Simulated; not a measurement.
**N2 on ZnSe (110)**

The task, for ZnSe: prepare the clean (110) slab, then find where and how strongly N2 adsorbs.

Method: DFT PBEsol, scalar-relativistic, plane waves, PAW.

5 further runs of the same task are left out: 3 that didn't finish, 2 set aside as unsound or not needed.

## (1) The system as given

Symmetry: F-43m, No. 216, cubic system. Conventional cell: a = 5.633 Å, b = 5.633 Å, c = 5.633 Å, α = 90.00°, β = 90.00°, γ = 90.00°. Around Zn (site symmetry -43m) lie 4 Se at 2.44 Å. Around Se (site symmetry -43m) lie 4 Zn at 2.44 Å.

Structure file:

```
CELL_PARAMETERS angstrom
0.00000 2.81660 2.81660
2.81660 0.00000 2.81660
2.81660 2.81660 0.00000
ATOMIC_POSITIONS crystal
Zn 0.00000 0.00000 0.00000
Se 0.75000 0.75000 0.75000
```

This cell was relaxed beforehand with the same method: volume 22.34 Å³/atom, gap on the mesh 1.24 eV.

## (2) Cutting the slab

Miller indices refer to the conventional cell of the relaxed bulk, F-43m (No. 216): a = 5.633 Å, b = 5.633 Å, c = 5.633 Å, α = 90.00°, β = 90.00°, γ = 90.00°.

A (110) slab, 6.0 Å thick as cut, with 17 Å of vacuum; its outer planes are ZnSe (top) and ZnSe (bottom).

The slab as cut. Layers, bottom to top:

```
plane  atoms per cell  height over the lowest (Å)
    1            ZnSe                        0.00
    2            ZnSe                        1.99
    3            ZnSe                        3.98
    4            ZnSe                        5.97
```

## (3) The clean surface, relaxed

input.yaml reads:

```yaml
crystal:
  lattice:
    - [3.9832742437, 0.0, 0.0]
    - [0.0, 5.633200458, 0.0]
    - [0.0, 0.0, 22.9749113655]
  atoms:
    - { symbol: Zn, position: [0.5, 0.5, 0.3699687831] }
    - { symbol: Se, position: [0.0, 0.25, 0.3699687831] }
    - { symbol: Zn, position: [0.0, 0.0, 0.456656261] }
    - { symbol: Se, position: [0.5, 0.75, 0.456656261] }
    - { symbol: Zn, position: [0.5, 0.5, 0.543343739] }
    - { symbol: Se, position: [0.0, 0.25, 0.543343739] }
    - { symbol: Zn, position: [0.0, 0.0, 0.6300312169] }
    - { symbol: Se, position: [0.5, 0.75, 0.6300312169] }
basis:
  ecutwfc: 420
kpoints:
  mp_grid: { grid: [7, 5, 1] }
hamiltonian:
  xc: pbesol
scf:
  occupations: { method: gaussian, width: 0.05 }
output:
  forces: true
  eigenvalues: true
  write_density: true
  write_potential: true
  elf: true
  volumetric_format: npy
relax:
  adjacent_minimum: "off"
  f_tol: 0.03
  max_steps: 70
  constraints: [{ sites: [0, 1, 2, 3] }]
efield:
  axis: 3
  dipole_correction: true
  ramp_width: 0.04
```

On the command line:

```bash
$ dft run input.yaml --threads 4 --pin off --max-ram 10240MiB --backend cpu --events-out ev --progress --plain --runs-dir out
```

Log:

```text
Warning: RAYON_NUM_THREADS=4 ignored (pool sized by the plan → 4); use --threads N
Engine: dft, x86_64-unknown-linux-gnu
Pseudopotentials: kind: paw
Pseudopotential: Zn, paw, valence charge 12, recommended cutoff 420 eV (normal), Zn.paw
Pseudopotential: Se, paw, valence charge 16, recommended cutoff 420 eV (normal), Se.paw
Functional definition: PBEsol
  exchange = pbesol_x
  correlation = pbesol_c
Crystal: 8 atoms, lattice volume = 515.524 Å³
Basis set: ecut = 420 eV, 10139 PW (Γ), exchange–correlation on 54×80×320 points (8 copies of the dense FFT grid, shifted against one another)
Bands: 68, of which v1, the nominal top of the filled ones, is band 56 counted from 1 (55 counted from 0)
Symmetry: 2 space group operations
k-points: 12 of 35 (time reversal used)
Non-local potential: Zn, projectors of the file, l = 0: 2, l = 1: 2, l = 2: 3, l = 3: 1
Non-local potential: Se, projectors of the file, l = 0: 2, l = 1: 2, l = 2: 3, l = 3: 1
PAW form: soft (Blöchl's): semilocal exchange-correlation on the pseudo side does not see the compensation charge
PAW frozen core: Zn, regenerated for the run's functional, and the local potential with it (the file was generated under x = pbe(κ = 0.804, μ = 0.2195149727645171), c = pbe(β = 0.06672455060314922))
PAW frozen core: Se, regenerated for the run's functional, and the local potential with it (the file was generated under x = pbe(κ = 0.804, μ = 0.2195149727645171), c = pbe(β = 0.06672455060314922))
PAW one-centre angular grid: Zn, 590 points (default); XC on 64 Gauss nodes
PAW one-centre angular grid: Se, 590 points (default); XC on 64 Gauss nodes
Initial density: superposition of atomic densities (neutral atoms: chi_scale 0, normalization atom), corrected by the library's trained network
Initial wavefunctions: pseudopotential atomic-orbital guess
Functional: x = pbesol(κ = 0.804, μ = 0.12345679012345678), c = pbesol(β = 0.046)
SCF iter   1: F=—  HF=-34823.661943 eV  |F-HF|=—  |Δ(HF+E_count)|=         —  Δρ=1.91e-3  dr2=2.22e-2  ethr=1.77e-3  p=0.000 e·Å  D=2.05e-14 V/Å  ΔV_dip=-0.00 eV  dr2_dipole=1.85e-8  V_vac-E_F(+/−)=4.54/4.54 eV  ⟨swp⟩=8.4  Hψ=3669  notcnv=0  defer=32
efield: sawtooth ramp at fractional position 0.9800 (placed from the atoms, in the widest stretch of the axis that holds none; the zero of the levels goes with the place), width 0.0400; the density the first Hamiltonian is built on has a dipole p = 0.000 e·Å; the dipole correction subtracts the counter field D = 2.05e-14 V/Å, which shifts the + side's vacuum level by -0.00 eV against the − side's; the planar-averaged density in the ramp window peaks in size at 6.9e-6 e/Å³
preconditioner: auto → Resta (q_TF=auto, 2.115 Å⁻¹)  ε∞=2.8  [insulator: Δε(μ)=1.084 eV  Ē_g=10.418 eV  σ=0.050 eV  W_gap=1.00  n_scr=90 (ndim 8)  ℏωp=13.9 eV  f_vac=0.617  D(μ)=0.00/eV (n_scr^D=0)  ε∞_Penn≈2.8  vacuum switching on, ρ_ref=7.9e-3 e/Å³]
SCF iter   2: F=—  HF=-34823.656575 eV  |F-HF|=—  |Δ(HF+E_count)|=   5.37e-3  Δρ=6.54e-4  dr2=3.08e-3  ethr=1.98e-5  p=-0.000 e·Å  D=-2.63e-5 V/Å  ΔV_dip=0.00 eV  dr2_dipole=4.45e-8  V_vac-E_F(+/−)=4.61/4.61 eV  ⟨swp⟩=2.0  Hψ=1446  notcnv=0  defer=76
SCF iter   3: F=—  HF=-34823.656442 eV  |F-HF|=—  |Δ(HF+E_count)|=   1.33e-4  Δρ=4.87e-4  dr2=8.97e-4  ethr=2.75e-6  p=0.000 e·Å  D=1.13e-5 V/Å  ΔV_dip=-0.00 eV  dr2_dipole=1.54e-8  V_vac-E_F(+/−)=4.60/4.60 eV  ⟨swp⟩=2.0  Hψ=1140  notcnv=0  defer=76
SCF iter   4: F=—  HF=-34823.656575 eV  |F-HF|=—  |Δ(HF+E_count)|=   1.33e-4  Δρ=1.44e-4  dr2=8.12e-5  ethr=8.01e-7  p=-0.000 e·Å  D=-5.52e-6 V/Å  ΔV_dip=0.00 eV  dr2_dipole=3.10e-9  V_vac-E_F(+/−)=4.60/4.60 eV  ⟨swp⟩=2.0  Hψ=1144  notcnv=0  defer=76
iter 5 did not close the SCF: its close was put off for the readings that it lacked (scf_convergence_deferred on its scf_iter line)
SCF iter   5: F=-34823.656624 eV  HF=-34823.656616 eV  |F-HF|=7.35e-6  |Δ(HF+E_count)|=   4.17e-5  Δρ=4.65e-5  dr2=1.20e-5  ethr=7.25e-8  p=0.000 e·Å  D=2.50e-6 V/Å  ΔV_dip=-0.00 eV  dr2_dipole=6.59e-10  V_vac-E_F(+/−)=4.60/4.60 eV  ⟨swp⟩=2.0  Hψ=1179  notcnv=0  defer=76
SCF iter   6: F=-34823.656626 eV  HF=-34823.656626 eV  |F-HF|=4.65e-7  |Δ(HF+E_count)|=   9.54e-6  Δρ=1.98e-5  dr2=1.62e-6  ethr=1.07e-8  p=-0.000 e·Å  D=-2.88e-6 V/Å  ΔV_dip=0.00 eV  dr2_dipole=7.10e-10  V_vac-E_F(+/−)=4.60/4.60 eV  ⟨swp⟩=26.6  Hψ=7698  notcnv=0
SCF 1 converged in 6 iterations: F = -34823.656626 eV  dr2 = 1.62e-6
relax step   1: F+E_penalty+E_count = -34823.65662643 eV  Δ(F+E_penalty+E_count) = +0.000e0 eV  max|allowed force component| = 1.088e0 eV/Å  Δτ_max = 0.0000 Å  (6 SCF iters, dr2 threshold 2.25e-5 eV, accepted)
[... 11 lines left out ...]
relax step   2: F+E_penalty+E_count = -34823.95447271 eV  Δ(F+E_penalty+E_count) = -2.978e-1 eV  max|allowed force component| = 7.158e-1 eV/Å  Δτ_max = 0.1948 Å  (5 SCF iters, dr2 threshold 7.40e-5 eV, accepted)
[... 8 lines left out ...]
relax step   3: F+E_penalty+E_count = -34824.09566339 eV  Δ(F+E_penalty+E_count) = -1.412e-1 eV  max|allowed force component| = 3.144e-1 eV/Å  Δτ_max = 0.1948 Å  (5 SCF iters, dr2 threshold 3.20e-5 eV, accepted)
[... 8 lines left out ...]
relax step   4: F+E_penalty+E_count = -34824.13624732 eV  Δ(F+E_penalty+E_count) = -4.058e-2 eV  max|allowed force component| = 6.010e-2 eV/Å  Δτ_max = 0.1929 Å  (5 SCF iters, dr2 threshold 1.91e-5 eV, accepted)
[... 10 lines left out ...]
relax step   5: F+E_penalty+E_count = -34824.13772911 eV  Δ(F+E_penalty+E_count) = -1.482e-3 eV  max|allowed force component| = 2.742e-2 eV/Å  Δτ_max = 0.0381 Å  (7 SCF iters, accepted)
WARN: The output density's exchange-correlation potential varies sharply where the density is thin. Do not read a vacuum level from v_tot or v_xc, or from such a field of the output density. On a cell that repeats whose density bears no net charge and no dipole along the vacuum's axis use v_es (v_loc + v_h of the components); under efield.dipole_correction with no amplitude use v_es + v_field, which holds any external_charges[].barrier, or the levels of the report's work_function block, which leave it out; under a non-zero efield.amplitude the vacuum is tilted and has no level; on a cell that repeats and bears such a dipole with no correction it is tilted too, and efield.dipole_correction with no amplitude gives each side of its ramp a level where efield: is served; in a cell that repeats whose density bears a net charge (total_charge, or a fill off its count) it is curved and has none; of a slab under crystal.periodic whose density bears no net charge use v_es, which has a level on each side, short of where the two are joined; of another it falls or rises all the way out and has none; of a slab beside external_charges read slab_vacuum_level instead, which it has where they leave it neutral. The grid or the basis barely resolves most such structure, and the values can differ between equally converged runs; as a rule a tighter scf.convergence.dr2_threshold does not remove it. Where the density itself ripples (under the LDA too) a higher basis.ecutwfc lessens it. The files hold the spikes' plane waves up to the density's cutoff. Files: v_tot_of_output_density and the like, and their columns of v_z.tsv (output.write_potential); v_xc_of_output_density and the like, and their columns of v_comp_z.tsv (output.write_potential_components). Measured: with its Gaussian average of σ = 0.25 Å subtracted twice, the exchange-correlation potential is over 0.1 eV at 186 of the grid points where the equally averaged density (valence and model cores) is under 1e-3 e/Å³, and 0.260 eV at the most among them, at an averaged density of 9.5e-4 e/Å³. The input density's (outcome.potential() and, of a run that writes arrays, v_tot and v_xc) is over 0.1 eV, so measured, at 184 points of its own thin density, 0.265 eV at the most. See output.write_potential in the manual, Limitations
SCF converged after 7 iterations
Free energy (F): -34824.137729 eV
Harris-Foulkes:  -34824.137729 eV  (|F-HF|=1.75e-8)
Internal energy: -34824.137729 eV  (E = F + TS)
E sigma→0 (E₀):  -34824.137729 eV
Fermi energy:    -0.468562 eV
Dipole field:    D = -0.015035 V/Å  (p = -0.042835 e·Å, saw-weighted, corrected)
Work function:   Φ+ = 4.8966 eV   Φ− = 4.5512 eV
Levels:          The Fermi level and band energies are counted from a zero that moves with the ramp; work functions are not
--- Per-component energies (eV) ---
  E_band       = -2407.066645
  E_kinetic    = 997.841683
  E_local      = -103472.673401  (includes V_loc(G=0)·N_el)
  E_nonlocal   = 91.159456
  E_hartree    = 50644.894945
  E_xc         = -953.669959
  E_vxc        = -599.101264  (∫ρ·V_xc dr)
  E_paw        = -14635.478486  (= ΣΔE_a)
  E_vpaw       = -714.070696  (= ΣTr[D̂ρ^β])
  E_aug_tail   = -0.003800  (compensation charges beyond the density's cutoff)
  E_efield     = 0.000322  (sawtooth field / dipole correction)
  E_vefield    = -0.030775  (∫n·V_field dr)
  E_ewald      = 32496.568290
  E_core_change = 7.223221  (= ΣΔE_core)
  E_smearing   = -0.000000  (= −TS)
  E_closure    = 0.000000  (closes the sum)
  Σ components = -34824.137729   (vs F -34824.137729, Δ=0.00e0)
--- Forces (eV/Å), atoms counted from 1 ---
  atom   1  Zn     0.00000000    -1.04341180     1.07939598
  atom   2  Se     0.00000000     0.51623685    -0.87940235
  atom   3  Zn     0.00000000     0.26751184    -0.05862223
  atom   4  Se     0.00000000     0.25531453    -0.13233492
  atom   5  Zn     0.00000000    -0.01193097    -0.01584143
  atom   6  Se     0.00000000     0.02741501    -0.00501826
  atom   7  Zn     0.00000000    -0.01499106     0.00550933
  atom   8  Se     0.00000000     0.00388337     0.00629752
  max |Σ_I F_I| component: 2.78e-5 eV/Å
--- Band table (eV; the first three rows and the last of 12) ---
  k-point 0: bands = ["-48.1573", "-48.1543", "-48.1502", "-48.1497", "-48.1484", "-48.1436", "-48.1351", "-48.1307", "-48.1225", "-48.1187", "-47.8013", "-47.7935", "-47.7629", "-47.7392", "-47.7332", "-47.6023", "-47.6012", "-47.5126", "-47.4969", "-47.4727", "-14.3257", "-13.7583", "-13.3426", "-13.0341", "-7.8529", "-7.8320", "-7.7172", "-7.6864", "-7.6863", "-7.6558", "-7.6156", "-7.6108", "-7.5895", "-7.5277", "-7.4921", "-7.4599", "-7.4561", "-7.4380", "-7.4123", "-7.3808", "-7.3405", "-7.3200", "-7.2701", "-7.1631", "-5.7756", "-5.1110", "-4.5462", "-3.7947", "-3.1393", "-3.0930", "-2.9905", "-2.3594", "-1.8415", "-1.5081", "-1.4448", "-1.1691", "0.2320", "1.5527", "1.9933", "2.6460", "2.9182", "3.3375", "3.8886", "4.0611", "4.7631", "4.7997", "4.8874", "4.9921"]
[... 3 lines left out ...]
--- Relaxed structure (5 steps of the walk, 5 accepted, 0 SCFs on fresh bases) ---
  F+E_penalty+E_count = -34824.13772911 eV   max|allowed force component| = 2.742e-2 eV/Å
  atoms:
    - { symbol: Zn, position: [0.5, 0.5, 0.3699687831] }
    - { symbol: Se, position: [0.0, 0.25, 0.3699687831] }
    - { symbol: Zn, position: [0.0, 0.0, 0.456656261] }
    - { symbol: Se, position: [0.5, 0.75, 0.456656261] }
    - { symbol: Zn, position: [0.5, 0.5034038436301856, 0.5472948893482505] }
    - { symbol: Se, position: [0.0, 0.2539503974117105, 0.5433569609613852] }
    - { symbol: Zn, position: [0.0, -0.07011964929455988, 0.6093864077207829] }
    - { symbol: Se, position: [0.5, 0.7298854975431996, 0.6368534973519951] }
```

Wall time 38 s (4 threads of Intel Xeon Platinum 8488C (Sapphire Rapids), shared host); peak memory 1.3 GiB.

Relaxation path:

| step | E - E(step 1) (eV/cell) | largest force component (eV/Å) |
| --- | --- | --- |
| 1 | 0.0000 | 1.0879 |
| 2 | -0.2978 | 0.7158 |
| 3 | -0.4390 | 0.3144 |
| 4 | -0.4796 | 0.0601 |
| 5 | -0.4811 | 0.0274 |

Step 1 is the start.

The cell repeats along c, and a dipole correction in the vacuum removes the field between the copies.

Atoms 1, 2, 3, 4, counted from 1, stay fixed.

Read from this run: gap on the mesh 1.40 eV; ionisation potential 5.60 eV (top face), 5.25 eV (bottom face); electron affinity 4.20 eV (top face), 3.85 eV (bottom face); dipole along +c -0.043 e·Å per cell.

Plane-averaged electrostatic potential energy of an electron across the slab, counted from the valence-band top:

(z (Å), V (eV)): (2.58, 5.25), (2.87, 5.25), (3.45, 5.25), (3.73, 5.25), (4.02, 5.25), (4.31, 5.25), (4.88, 5.25), (5.17, 5.25), (5.46, 5.25), (5.74, 5.24), (6.32, 5.18), (6.61, 5.09), (6.89, 4.88), (7.18, 4.43), (7.75, 0.80), (8.04, -1.96), (8.33, -3.47), (8.90, -2.50), (9.19, -0.33), (9.48, 1.55), (9.76, 0.01), (10.34, -3.57), (10.63, -3.64), (10.91, -2.44), (11.20, -0.24), (11.77, 0.08), (12.06, -2.21), (12.35, -3.77), (12.64, -4.23), (13.21, -1.95), (13.50, -0.95), (13.78, -2.11), (14.07, -3.27), (14.65, -1.15), (14.93, 0.55), (15.22, 1.79), (15.80, 4.78), (16.08, 5.25), (16.37, 5.45), (16.66, 5.53), (17.23, 5.59), (17.52, 5.59), (17.81, 5.60), (18.09, 5.60), (18.67, 5.60), (18.95, 5.60), (19.24, 5.60), (19.53, 5.60), (20.10, 5.60), (20.39, 5.60)

Density in a lattice plane of the grid's cell (edges 5.63 and 22.97 Å, at 0.000 of the third edge), which holds Se and Zn.

Ten even steps from '0' (-0.01 e/Å³) to '9' (34.88 e/Å³):
```
000000
000000
000000
000000
000000
000000
000000
100000
012000
000000
900000
000000
000000
000000
000000
000000
000000
000000
000000
000000
```
Columns run along the first of these edges and rows up along the second, over one cell in 6 and 20 even steps from the bottom left corner. Atoms in the plane (fractional): Se at (0.25, 0.37), Zn at (0.00, 0.46), Se at (0.25, 0.54), Zn at (0.93, 0.61).

ELF in the same plane.

Values, 12 rows by 6 columns:
```
0.00 0.00 0.00 0.00 0.00 0.00
0.00 0.00 0.00 0.00 0.00 0.00
0.00 0.00 0.00 0.00 0.00 0.00
0.14 0.05 0.00 0.01 0.04 0.16
0.14 0.79 0.74 0.19 0.07 0.18
0.19 0.73 0.70 0.15 0.03 0.15
0.19 0.67 0.74 0.21 0.03 0.15
0.76 0.88 0.75 0.37 0.04 0.02
0.07 0.12 0.05 0.01 0.00 0.00
0.00 0.00 0.00 0.00 0.00 0.00
0.00 0.00 0.00 0.00 0.00 0.00
0.00 0.00 0.00 0.00 0.00 0.00
```
Columns run along the first of these edges and rows up along the second, over one cell in 6 and 12 even steps from the bottom left corner. Atoms in the plane (fractional): Se at (0.25, 0.37), Zn at (0.00, 0.46), Se at (0.25, 0.54), Zn at (0.93, 0.61).

Both are smooth fields of the valence electrons: close to the nuclei they are not physical.

The highest ELF values outside the cores: 0.89 beside Se, off the lines to its neighbours, 0.9 Å from Se; 0.83 on the Se–Zn line, 0.9 Å from Se; 0.82 in the shell around Se, 0.8 Å from Se.

[end of part 1 of 4]
